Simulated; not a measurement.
# The series with 57 electrons, La to Po²⁷⁺

An exercise on one series of results from a longer session: the logs are not shown, and one member is left open.

Method: scalar-relativistic Kohn-Sham, BLYP, spin-polarised, spherical densities, point nucleus; open shells are filled with parallel spins first. Code: a radial shooting solver on a logarithmic mesh, Libxc functionals.

## The system

```
electrons     : 57
ions          : La, Nd³⁺, Eu⁶⁺, Dy⁹⁺, Tm¹²⁺, Hf¹⁵⁺, Re¹⁸⁺, Pt²¹⁺, Tl²⁴⁺, Po²⁷⁺
configuration : NIST ground configuration of each
```

Set-up of the first run:

Input:

```text
Z 57
configuration [Xe] 5d1 6s2
relativity scalar-relativistic
functional b88,lyp
spin polarised
nucleus point
c 137.035999084
```

Among the steps run: La, [Xe] 5d1 6s2; Nd³⁺, [Xe] 4f3; Eu⁶⁺, [Kr] 4d10 4f5 5s2 5p4; Dy⁹⁺, [Kr] 4d10 4f8 5s2 5p1; Tm¹²⁺, [Kr] 4d10 4f9 5s2; Hf¹⁵⁺, [Kr] 4d10 4f11; Re¹⁸⁺, [Kr] 4d10 4f11; Pt²¹⁺, [Kr] 4d10 4f11; Tl²⁴⁺, [Kr] 4d10 4f11; Po²⁷⁺, [Kr] 4d10 4f11.

One table of the session follows, with a row left open; its other results are not shown here.

| ion | E (hartree) | ε(4s down) (eV) | ε(4p up) (eV) | ε(4p down) (eV) | ε(4d up) (eV) |
| --- | --- | --- | --- | --- | --- |
| La | -8494.0213 | -265.98 | -199.59 | -199.56 | -103.52 |
| Nd³⁺ | -9623.3827 | -332.00 | -257.41 | -254.96 | -147.89 |
| Eu⁶⁺ | -10836.1793 | -430.83 | -346.85 | -341.82 | -222.71 |
| Dy⁹⁺ | -12135.3483 | -536.95 | -441.03 | -434.84 | -301.72 |
| Tm¹²⁺ | -13523.6605 | -676.52 | -564.53 | -558.97 | -408.05 |
| Hf¹⁵⁺ | -15000.7731 | -826.31 | -695.13 | -691.59 | -520.70 |
| Re¹⁸⁺ | -16571.8681 | -1013.1 | -861.77 | -857.90 | -667.10 |
| Pt²¹⁺ | -18237.3113 | -1221.4 | -1046.9 | -1042.7 | -830.54 |
| Tl²⁴⁺ | -19999.9804 | -1451.3 | -1250.2 | -1245.7 | -1010.7 |
| Po²⁷⁺ | ? | ? | ? | ? | ? |

**Question.** Estimate the row for Po²⁷⁺.

**Answer.** E (hartree): -21863.1522; ε(4s down) (eV): -1703.4; ε(4p up) (eV): -1471.6; ε(4p down) (eV): -1466.9; ε(4d up) (eV): -1207.2. In the column «E (hartree)» it is the lowest.

Time and hardware: 10 timed runs behind this needed 0.23 to 0.29 s of wall time each (median 0.26 s), on one thread (processor not recorded).
